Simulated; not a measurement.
# HfRu (Pm-3m): charge-density difference against the sublattices

The task is a charge-density difference against the sublattices, for HfRu (Pm-3m).

All numbers are computed with the Python package of the program. Level of theory: DFT LDA, plane waves, PAW.

## 1. Starting point

It takes space group Pm-3m (No. 221, cubic). Conventional cell: a = 3.233 Å, b = 3.233 Å, c = 3.233 Å, α = 90.00°, β = 90.00°, γ = 90.00°. Around Hf (site symmetry m-3m) lie 8 Ru at 2.80 Å. Ru (site symmetry m-3m) has 8 Hf at 2.80 Å as nearest neighbours.

No structure file is read: the coordinates are typed or built in the script.

## 2. The code

Contents of drho.py:

```python
"""Density of HfRu less that of its sublattices."""

import logging
import sys
import warnings

import dft as az
import numpy as np

logging.basicConfig(stream=sys.stdout, format="%(levelname)s %(message)s")
log = logging.getLogger("calc")
log.setLevel(logging.INFO)

VECTORS = np.array([
    [3.233, 0.0, 0.0],
    [0.0, 3.233, 0.0],
    [0.0, 0.0, 3.233],
])
SITES = [
    ("Hf", [0.0, 0.0, 0.0]),
    ("Ru", [0.5, 0.5, 0.5]),
]


def build(cell):
    crystal = az.Crystal(lattice=az.Lattice.of(cell))
    for symbol, position in SITES:
        crystal = crystal.atom(symbol, position)
    return crystal

warnings.simplefilter("ignore", az.DeckWarning)

# one cutoff and one grid for all runs, so that the fields can be subtracted
def solve(crystal):
    return (
        crystal.calculation()
        .occupations("fermi_dirac", width=0.1)
        .functional(az.Functional.LDA)
        .basis(460, grid_basis="typed")
        .kpoints(7, 7, 7)
        .density()
        .run(threads=1)
    )


whole = solve(build(VECTORS))
difference = whole.density().channels[0].density_e_per_ang3.copy()
binding = whole.report["free_energy_ev"]
for element in ["Hf", "Ru"]:
    part = az.Crystal(lattice=az.Lattice.of(VECTORS))
    for symbol, position in SITES:
        if symbol == element:
            part = part.atom(symbol, position)
    alone = solve(part)
    difference -= alone.density().channels[0].density_e_per_ang3
    binding -= alone.report["free_energy_ev"]
    log.info(f"{element} sublattice: {alone.report['n_electrons']:g} electrons, {alone.report['n_iterations']} iterations")

voxel = abs(np.linalg.det(VECTORS)) / difference.size
log.info(f"energy of the crystal less its unpolarised sublattices: {binding / len(SITES):.4f} eV/atom")
log.info(f"net charge of the difference {difference.sum() * voxel:.5f} e, charge moved {0.5 * np.abs(difference).sum() * voxel:.3f} e")
log.info(f"extremes {difference.min():.4f} and {difference.max():.4f} e/A^3")
for (symbol, position) in SITES:
    index = tuple(int(round(p * n)) % n for p, n in zip(position, difference.shape))
    log.info(f"  change of the pseudo-density at the grid point nearest {symbol}: {difference[index]:+.4f} e/A^3")
profile = difference.mean(axis=(0, 1))
print("planar mean along the third vector:", np.round(profile[:: max(len(profile) // 12, 1)], 4))
```

## 3. What the engine is handed

The engine receives this input (first run):

```yaml
crystal:
  lattice:
    - [3.233, 0.0, 0.0]
    - [0.0, 3.233, 0.0]
    - [0.0, 0.0, 3.233]
  atoms:
    - { symbol: Hf, position: [0.0, 0.0, 0.0] }
    - { symbol: Ru, position: [0.5, 0.5, 0.5] }
basis:
  ecutwfc: 460.0
  fft_grid_basis: typed
kpoints:
  mp_grid:
    grid: [7, 7, 7]
hamiltonian:
  xc: lda
scf:
  occupations:
    method: fermi_dirac
    width: 0.1
output:
  write_density: true
```

## 4. Running it

Started as:

```
> python drho.py
```

Output:

```text
INFO Hf sublattice: 26 electrons, 6 iterations
INFO Ru sublattice: 16 electrons, 6 iterations
INFO energy of the crystal less its unpolarised sublattices: -4.1752 eV/atom
INFO net charge of the difference 0.00000 e, charge moved 0.597 e
INFO extremes -0.4728 and 0.1871 e/A^3
INFO   change of the pseudo-density at the grid point nearest Hf: -0.0347 e/A^3
INFO   change of the pseudo-density at the grid point nearest Ru: -0.0435 e/A^3
planar mean along the third vector: [-0.0288 -0.0094  0.0115  0.0154  0.0151  0.002  -0.0404  0.002   0.0151
  0.0154  0.0115 -0.0094]
```

Run time: 3.2 s. Hardware: 1 thread of Arm Neoverse V1, shared host; peak memory 0.36 GiB.

## 5. Inputs of later runs

The engine's inputs for the other runs:

Run 2, against run 1:

```diff
@@ -8 +7,0 @@
-    - { symbol: Ru, position: [0.5, 0.5, 0.5] }
```

Run 3, against run 1:

```diff
@@ -7 +6,0 @@
-    - { symbol: Hf, position: [0.0, 0.0, 0.0] }
```

Lines on the test bed's own set-up are left out of the output.

## 6. Run by run

From the records of these 3 runs:

| run | system | energy (eV/atom) | volume (Å³/atom) | SCF cycles | CPU time (s) |
| --- | --- | --- | --- | --- | --- |
| 1 | HfRu (2 atoms) | -10618.3279 | 16.90 | 7 | 1.1 |
| 2 | Hf (1 atom) | -15475.0470 | 33.79 | 6 | 0.67 |
| 3 | Ru (1 atom) | -5753.2583 | 33.79 | 6 | 0.5 |

Energies are free energies F = E - TS of the smeared occupations. Totals carry meaning only in balanced differences at one level of theory.

## 7. Results

| quantity | value |
| --- | --- |
| charge moved | 0.597 e |
| crystal less its sublattices | -4.1752 eV/atom |
| runs compared | 3 |

In words: All 3 runs converged, in 6 to 7 cycles. Notes:
- The mesh is modest for a metal, so energies can be off by several to tens of meV an atom and pressures by half a GPa or more; differences at equal mesh fare better.
- Spin-orbit coupling, which matters for elements this heavy, is left out.
- The fields are valence quantities on the plane-wave grid; their values near the nuclei depend on the potentials.
- Charge moved counts every rearrangement, bonding and polarisation too, and is no transfer between atoms; the bare sublattices are artificial references.
